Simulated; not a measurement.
**BeGaH (singlet): the correlation ladder at distance Ga1–Be2 = 2.090 Å, cc-pVTZ**

Aim: climb from Hartree-Fock through coupled cluster and multireference methods for BeGaH (singlet) at one geometry and basis, and see what each rung misses.

The runs use an electronic-structure code, Gaussian basis; cc-pVTZ, correlated electrons: outside noble gas.

Plan: UHF; CCSD(T) on RHF; CCSD(T) on UHF; BCCD(T) on RHF; CCSDT(Q) on RHF; CCSDT(Q) on UHF; CASSCF and NEVPT2, 6 electrons in 9 orbitals.

### 1 What is computed

The geometry derives from a PBE0/def2-TZVP stationary point (not a proven minimum). One bond is set to the value named and the two fragments are kept rigid. No spin-orbit coupling is included. The filled d shell of Ga counts as core when cores are frozen.

3 atoms, charge 0, spin multiplicity 1.

Atoms are counted from 1 here; the program's logs count them from 0.

Bond lengths: Ga1–Be2 2.090 Å, Ga1–H3 1.868 Å, Be2–H3 1.528 Å. Angles: Be2–Ga1–H3 45.0°, Ga1–Be2–H3 59.8°, Ga1–H3–Be2 75.2°.

In the tables R marks a restricted determinant and U an unrestricted one; 'valence' is the active space of 6 electrons in 9 orbitals; correlation energies count from the lowest restricted Hartree-Fock solution.

### 2 UHF

The input, in.yaml:

```yaml
crystal:
  periodic: [false, false, false]
  atoms:
    - {symbol: Ga, position_ang: [0.000000, 0.005289, 0.253395]}
    - {symbol: Be, position_ang: [0.000000, -0.175869, -1.828739]}
    - {symbol: H, position_ang: [0.000000, 1.206611, -1.177204]}
basis:
  gaussian: {orbitals: cc-pVTZ}
magnetization: {spin_polarized: true, initial_magnetization: 0}
hamiltonian: {xc: hf}
output: {orbitals: {seedname: orbitals}}
```

Launch:

```
$ dft run in.yaml --threads 1 --pin off --events-out ev --progress --plain --max-ram 2393MiB
```

Log:

```text
Functional definition: HF
  name "HF"
  cite "Fock, Z. Phys. 61, 126 (1930) doi:10.1007/BF01340294"
  parent pbe
  exchange = exact_x
  correlation = 0
719 factors; their error is unknown
mean field evaluation 1: about -52745.0707 eV, gradient 5.6e0 eV
mean field evaluation 2: about -52745.5392 eV, gradient 2.5e0 eV
mean field evaluation 4: about -52745.6392 eV, gradient 4.5e-1 eV
mean field evaluation 8: about -52746.4675 eV, gradient 3.3e-1 eV
mean field evaluation 16: about -52746.6158 eV, gradient 9.8e-1 eV
mean field evaluation 32: about -52746.6943 eV, gradient 9.0e-2 eV
mean field evaluation 64: about -52746.9442 eV, gradient 3.1e-1 eV
mean field evaluation 96: about -52746.1947 eV, gradient 6.4e-1 eV
mean field -52746.96101425 eV, -1938.4150640994 hartree, gradient 2.0e-5 eV, S^2 0.777941; 5 other end points of the search recorded, 0 dependent functions left out
reference -52746.96101425 eV, -1938.4150640994 hartree; 18, 18 occupied and 69, 69 virtual orbitals, 719 factors
Total energy: -52746.96101425 eV, -1938.4150640994 hartree
```

Wall time 4.4 s (1 thread of Arm Neoverse V2, shared host).

From the report: ⟨S²⟩ of the determinant 0.778 (pure singlet: 0.00). The determinant is far from a pure spin state, so its energy mixes those of several spin states (harmless only where they are near-degenerate, as at dissociation).

The unrestricted solution breaks the spin symmetry, so the restricted determinant is unstable here.

### 3 CCSD(T) on RHF

in.yaml, as its differences from that of step 2:

```diff
@@ -8,4 +8,3 @@
   gaussian: {orbitals: cc-pVTZ}
-magnetization: {spin_polarized: true, initial_magnetization: 0}
-hamiltonian: {xc: hf}
-output: {orbitals: {seedname: orbitals}}
+magnetization: {spin_polarized: false}
+correlation: {method: ccsd_t, electrons: outside_noble_gas}
```

Launched as before.

Log (excerpt; [...] marks lines left out):

```text
Functional definition: HF
  name "HF"
  cite "Fock, Z. Phys. 61, 126 (1930) doi:10.1007/BF01340294"
  parent pbe
[...]
542 factors; integrals over basis functions are off by at most 1.2e-3 eV
[...]
mean field -52746.46858738 eV, -1938.3969677457 hartree, gradient 2.1e-6 eV, S^2 0.000000; 1 other end points of the search recorded, 0 dependent functions left out; unrestricted orbitals would lower it
determinant -52746.46858738 eV, -1938.3969677457 hartree, with singles and doubles -52750.37623278 eV, -1938.5405710653 hartree
determinant -52743.44637809 eV, -1938.2859036029 hartree, with singles and doubles -52747.33244912 eV, -1938.4287140789 hartree
15 core orbitals not correlated: weight in the atoms' cores, before any rotation towards them, 0.999 or more for the frozen orbitals, at most 0.001 for the correlated occupied ones
reference -52746.46858738 eV, -1938.3969677457 hartree; 3, 3 occupied and 69, 69 virtual orbitals, 542 factors
second order -3.01389442 eV of doubles, -0.00000000 eV of singles
cycle   1  -3.76700493 eV  change   -1.5e-1 eV  update   3.0e-2
[...]
cycle  11  -3.79009367 eV  change    5.6e-7 eV  update   3.4e-6
perturbative correction -0.19187914 eV, -0.0070514285 hartree
Total energy: -52750.45056019 eV, -1938.5433025475 hartree
```

It took 1.9 s on 1 thread of Arm Neoverse V2, shared host.

From the report: correlation -3.9820 eV; T1 0.032; largest double amplitude 0.19.

### 4 CCSD(T) on UHF

in.yaml, as its differences from that of step 3:

```diff
@@ -8,3 +8,3 @@
   gaussian: {orbitals: cc-pVTZ}
-magnetization: {spin_polarized: false}
+magnetization: {spin_polarized: true, initial_magnetization: 0}
 correlation: {method: ccsd_t, electrons: outside_noble_gas}
```

The command is unchanged.

Log (excerpt; [...] marks lines left out):

```text
Functional definition: HF
  name "HF"
  cite "Fock, Z. Phys. 61, 126 (1930) doi:10.1007/BF01340294"
  parent pbe
[...]
542 factors; integrals over basis functions are off by at most 1.2e-3 eV
[...]
mean field -52746.96160083 eV, -1938.4150856558 hartree, gradient 3.0e-6 eV, S^2 0.777943; 15 other end points of the search recorded, 0 dependent functions left out
determinant -52746.96160083 eV, -1938.4150856558 hartree, with singles and doubles -52750.22209311 eV, -1938.5349065370 hartree
determinant -52746.11411664 eV, -1938.3839411863 hartree, with singles and doubles -52749.41895011 eV, -1938.5053915761 hartree
determinant -52745.25904374 eV, -1938.3525178369 hartree, with singles and doubles -52748.78057243 eV, -1938.4819316291 hartree
determinant -52744.49280293 eV, -1938.3243590063 hartree, with singles and doubles -52747.36207587 eV, -1938.4298028420 hartree
determinant -52744.33264240 eV, -1938.3184732155 hartree, with singles and doubles -52747.37920639 eV, -1938.4304323770 hartree
determinant -52743.88490592 eV, -1938.3020192032 hartree, with singles and doubles -52747.07656695 eV, -1938.4193105828 hartree
determinant -52746.46858738 eV, -1938.3969677457 hartree, with singles and doubles -52750.38308572 eV, -1938.5408229062 hartree
15 core orbitals not correlated: weight in the atoms' cores, before any rotation towards them, 0.999 or more for the frozen orbitals, at most 0.001 for the correlated occupied ones
reference -52746.96160083 eV, -1938.4150856558 hartree; 3, 3 occupied and 69, 69 virtual orbitals, 542 factors
second order -2.34025632 eV of doubles, -0.00000000 eV of singles
cycle   1  -3.17443049 eV  change   -1.7e-1 eV  update   2.9e-2
[...]
cycle  14  -3.24630409 eV  change    1.3e-6 eV  update   3.3e-6
perturbative correction -0.18965720 eV, -0.0069697737 hartree
Total energy: -52750.39756213 eV, -1938.5413549044 hartree
```

Run time: 16 s. Hardware: 1 thread of Arm Neoverse V2, shared host; peak memory 0.25 GiB.

From the report: ⟨S²⟩ of the determinant 0.778 (pure singlet: 0.00); correlation -3.4360 eV; T1 0.115; largest double amplitude 0.17. The determinant is far from a pure spin state, so its energy mixes those of several spin states (harmless only where they are near-degenerate, as at dissociation).

### 5 BCCD(T) on RHF

in.yaml, as its differences from that of step 4:

```diff
@@ -8,3 +8,3 @@
   gaussian: {orbitals: cc-pVTZ}
-magnetization: {spin_polarized: true, initial_magnetization: 0}
-correlation: {method: ccsd_t, electrons: outside_noble_gas}
+magnetization: {spin_polarized: false}
+correlation: {method: bccd_t, electrons: outside_noble_gas}
```

Launched as before.

Log (excerpt; [...] marks lines left out):

```text
Functional definition: HF
  name "HF"
  cite "Fock, Z. Phys. 61, 126 (1930) doi:10.1007/BF01340294"
  parent pbe
[...]
542 factors; integrals over basis functions are off by at most 1.2e-3 eV
[...]
mean field -52746.46858738 eV, -1938.3969677457 hartree, gradient 2.1e-6 eV, S^2 0.000000; 1 other end points of the search recorded, 0 dependent functions left out; unrestricted orbitals would lower it
determinant -52746.46858738 eV, -1938.3969677457 hartree, with singles and doubles -52750.37623278 eV, -1938.5405710653 hartree
determinant -52743.44637809 eV, -1938.2859036029 hartree, with singles and doubles -52747.33244912 eV, -1938.4287140789 hartree
15 core orbitals not correlated: weight in the atoms' cores, before any rotation towards them, 0.999 or more for the frozen orbitals, at most 0.001 for the correlated occupied ones
reference -52746.46858738 eV, -1938.3969677457 hartree; 3, 3 occupied and 69, 69 virtual orbitals, 542 factors
second order -3.01389442 eV of doubles, -0.00000000 eV of singles
cycle   1  -3.76266745 eV  change   -1.5e-1 eV  update   3.3e-2
[...]
cycle  11  -3.77880054 eV  change    1.3e-6 eV  update   4.2e-6
perturbative correction -0.20209955 eV, -0.0074270213 hartree
Total energy: -52750.44948747 eV, -1938.5432631255 hartree
```

Wall time 2.2 s (1 thread of Arm Neoverse V2, shared host).

From the report: correlation -3.9809 eV; largest double amplitude 0.19.

### 6 CCSDT(Q) on RHF

in.yaml, as its differences from that of step 5:

```diff
@@ -9,2 +9,2 @@
 magnetization: {spin_polarized: false}
-correlation: {method: bccd_t, electrons: outside_noble_gas}
+correlation: {method: ccsdt_q, electrons: outside_noble_gas}
```

Same command.

Log (excerpt; [...] marks lines left out):

```text
Functional definition: HF
  name "HF"
  cite "Fock, Z. Phys. 61, 126 (1930) doi:10.1007/BF01340294"
  parent pbe
[...]
1031 factors; integrals over basis functions are off by at most 2.0e-7 eV
[...]
mean field -52746.46859950 eV, -1938.3969681913 hartree, gradient 2.1e-6 eV, S^2 0.000000; 1 other end points of the search recorded, 0 dependent functions left out; unrestricted orbitals would lower it
determinant -52746.46859950 eV, -1938.3969681913 hartree, with singles and doubles -52750.37626785 eV, -1938.5405723542 hartree
determinant -52743.44639585 eV, -1938.2859042554 hartree, with singles and doubles -52747.33249505 eV, -1938.4287157670 hartree
15 core orbitals not correlated: weight in the atoms' cores, before any rotation towards them, 0.999 or more for the frozen orbitals, at most 0.001 for the correlated occupied ones
reference -52746.46859950 eV, -1938.3969681913 hartree; 3, 3 occupied and 69, 69 virtual orbitals, 1031 factors
second order -3.01392148 eV of doubles, -0.00000000 eV of singles
cycle   1  -3.46872176 eV  change   -4.5e-1 eV  update   1.0e-1
[...]
cycle  18  -4.01406160 eV  change   -1.9e-7 eV  update   6.8e-7
perturbative correction -0.01582682 eV, -0.0005816249 hartree
Total energy: -52750.49848793 eV, -1938.5450638592 hartree
```

Run time: 20 s. Hardware: 1 thread of Arm Neoverse V2, shared host; peak memory 0.39 GiB.

From the report: correlation -4.0299 eV; T1 0.035; largest double amplitude 0.21.

### 7 CCSDT(Q) on UHF

in.yaml, as its differences from that of step 6:

```diff
@@ -8,3 +8,3 @@
   gaussian: {orbitals: cc-pVTZ}
-magnetization: {spin_polarized: false}
+magnetization: {spin_polarized: true, initial_magnetization: 0}
 correlation: {method: ccsdt_q, electrons: outside_noble_gas}
```

The command is unchanged.

Log (excerpt; [...] marks lines left out):

```text
Functional definition: HF
  name "HF"
  cite "Fock, Z. Phys. 61, 126 (1930) doi:10.1007/BF01340294"
  parent pbe
[...]
1031 factors; integrals over basis functions are off by at most 2.0e-7 eV
[...]
mean field -52746.96161453 eV, -1938.4150861592 hartree, gradient 2.9e-6 eV, S^2 0.777944; 15 other end points of the search recorded, 0 dependent functions left out
determinant -52746.96161453 eV, -1938.4150861592 hartree, with singles and doubles -52750.22212351 eV, -1938.5349076541 hartree
determinant -52746.11413416 eV, -1938.3839418302 hartree, with singles and doubles -52749.41897950 eV, -1938.5053926562 hartree
determinant -52745.25905806 eV, -1938.3525183629 hartree, with singles and doubles -52748.78060256 eV, -1938.4819327363 hartree
determinant -52744.49282052 eV, -1938.3243596529 hartree, with singles and doubles -52747.36230743 eV, -1938.4298113516 hartree
determinant -52744.33266326 eV, -1938.3184739822 hartree, with singles and doubles -52747.37932731 eV, -1938.4304368207 hartree
determinant -52743.88492530 eV, -1938.3020199155 hartree, with singles and doubles -52747.07642084 eV, -1938.4193052135 hartree
determinant -52746.46859950 eV, -1938.3969681913 hartree, with singles and doubles -52750.38311899 eV, -1938.5408241292 hartree
15 core orbitals not correlated: weight in the atoms' cores, before any rotation towards them, 0.999 or more for the frozen orbitals, at most 0.001 for the correlated occupied ones
reference -52746.96161453 eV, -1938.4150861592 hartree; 3, 3 occupied and 69, 69 virtual orbitals, 1031 factors
second order -2.34027688 eV of doubles, -0.00000000 eV of singles
cycle   1  -2.76629523 eV  change   -4.3e-1 eV  update   8.6e-2
[...]
cycle  24  -3.51110262 eV  change    4.2e-7 eV  update   3.6e-7
perturbative correction -0.02222332 eV, -0.0008166921 hartree
Total energy: -52750.49494048 eV, -1938.5449334928 hartree
```

Wall time 93 s (1 thread of Arm Neoverse V2, shared host); peak memory 0.74 GiB.

From the report: ⟨S²⟩ of the determinant 0.778 (pure singlet: 0.00); correlation -3.5333 eV; T1 0.153; largest double amplitude 0.25. The determinant is far from a pure spin state, so its energy mixes those of several spin states (harmless only where they are near-degenerate, as at dissociation).

### 8 CASSCF and NEVPT2, 6 electrons in 9 orbitals

The input, in.yaml:

```yaml
crystal:
  periodic: [false, false, false]
  atoms:
    - {symbol: Ga, position_ang: [0.000000, 0.005289, 0.253395]}
    - {symbol: Be, position_ang: [0.000000, -0.175869, -1.828739]}
    - {symbol: H, position_ang: [0.000000, 1.206611, -1.177204]}
basis:
  gaussian: {orbitals: cc-pVTZ}
correlation: {method: sc_nevpt2, electrons: outside_noble_gas, active_space: {window: {electrons: 6, orbitals: 9}, shells: [{species: Be, l: s, shell: 2}, {species: Be, l: p, shell: 2}, {species: Ga, l: s, shell: 4}, {species: Ga, l: p, shell: 4}, {species: H, l: s, shell: 1}]}}
```

Launched as before.

Log:

```text
Functional definition: HF
  name "HF"
  cite "Fock, Z. Phys. 61, 126 (1930) doi:10.1007/BF01340294"
  parent pbe
  exchange = exact_x
  correlation = 0
1031 factors; integrals over basis functions are off by at most 2.0e-7 eV
mean field evaluation 1: about -52745.8302 eV, gradient 7.9e0 eV
mean field evaluation 2: about -52745.8866 eV, gradient 8.0e0 eV
mean field evaluation 4: about -52746.4315 eV, gradient 1.6e0 eV
mean field evaluation 8: about -52746.4656 eV, gradient 3.2e-1 eV
mean field evaluation 16: about -52746.4686 eV, gradient 2.1e-6 eV
mean field -52746.46859950 eV, -1938.3969681913 hartree, gradient 2.1e-6 eV, S^2 0.000000; 0 other end points of the search recorded, 0 dependent functions left out; unrestricted orbitals would lower it
reference -52746.46859950 eV, -1938.3969681913 hartree; 18, 18 occupied and 69, 69 virtual orbitals, 1031 factors
state -52748.90861029 eV, -1938.4866369337 hartree
state -52748.90861029 eV, -1938.4866369337 hartree; corrected -52750.09457430 eV, -1938.5302203071 hartree
Total energy: -52750.09457430 eV, -1938.5302203071 hartree
Checks for a lower state left out: starts, orbital_swaps
```

Wall time 6.5 s (1 thread of Arm Neoverse V2, shared host).

From the report: 3,528 determinants; active occupations 1.97, 1.92, 1.77, 0.17, 0.07, 0.04, 0.03, 0.02, 0.01.

### 9 Natural occupations

Natural occupations of the CASSCF valence state about the gap (report; correlated orbitals 1 to 9): 1.967, 1.918, 1.774, 0.171, 0.066, 0.036, 0.032, 0.022, 0.013. The count of effectively unpaired electrons, Σ n²(2 − n)², is 0.32; a single determinant of this spin has 0.

### 10 All levels against the top one

The yardstick is RCCSDT(Q), where the cluster series has nearly closed. Rows without a time come out of other runs: HF, MP2 and CCSD of CCSD(T), CCSDT of CCSDT(Q), CASSCF and MRCISD of the multireference runs.

| method | energy from the lowest RHF (meV) | from RCCSDT(Q) (meV) | time |
| --- | --- | --- | --- |
| RHF | 0.0 | +4029.9 |  |
| UHF | -493.0 | +3536.9 |  |
| RMP2 | -3013.9 | +1016.0 |  |
| UMP2 | -2833.3 | +1196.6 |  |
| RCCSD | -3790.1 | +239.8 |  |
| UCCSD | -3739.3 | +290.6 |  |
| RCCSD(T) | -3982.0 | +47.9 | 1.9 s |
| UCCSD(T) | -3929.0 | +100.9 | 16 s |
| BCCD(T) | -3980.9 | +49.0 | 2.2 s |
| RCCSDT | -4014.1 | +15.8 |  |
| UCCSDT | -4004.1 | +25.8 |  |
| RCCSDT(Q) | -4029.9 | 0 | 20 s |
| UCCSDT(Q) | -4026.4 | +3.5 | 93 s |
| CASSCF valence | -2440.0 | +1589.9 |  |
| NEVPT2 valence | -3626.0 | +403.9 | 6.5 s |

Levels quicker than the yardstick that no quicker level beats, quickest first: RCCSD(T) (1.9 s, +47.9 meV).

### 11 What came out

```
                         quantity                      value
    correlation energy, RCCSDT(Q)                 -4.0299 eV
              RMP2 from RCCSDT(Q)                +1016.0 meV
              UMP2 from RCCSDT(Q)                +1196.6 meV
             RCCSD from RCCSDT(Q)                 +239.8 meV
          RCCSD(T) from RCCSDT(Q)                  +47.9 meV
          UCCSD(T) from RCCSDT(Q)                 +100.9 meV
         UCCSDT(Q) from RCCSDT(Q)                   +3.5 meV
    NEVPT2 valence from RCCSDT(Q)                 +403.9 meV
levels within 1 kcal/mol (43 meV)  RCCSDT, UCCSDT, UCCSDT(Q)
                    T1 diagnostic                      0.032
   effectively unpaired electrons                       0.32
```

What this shows: RCCSD(T) misses by +47.9 meV, 1.2 % of the correlation energy. The restricted determinant is the better start here (+47.9 meV restricted, +100.9 meV unrestricted). The occupations show some static correlation. Of the multireference levels listed NEVPT2 valence comes nearest (+403.9 meV). These misses are within one basis and frozen core, not against nature; frozen cores of the runs differ by up to some meV.

For cost: RCCSD(T) gets within 47.9 meV in 1.9 s, where RCCSDT(Q) took 20 s.
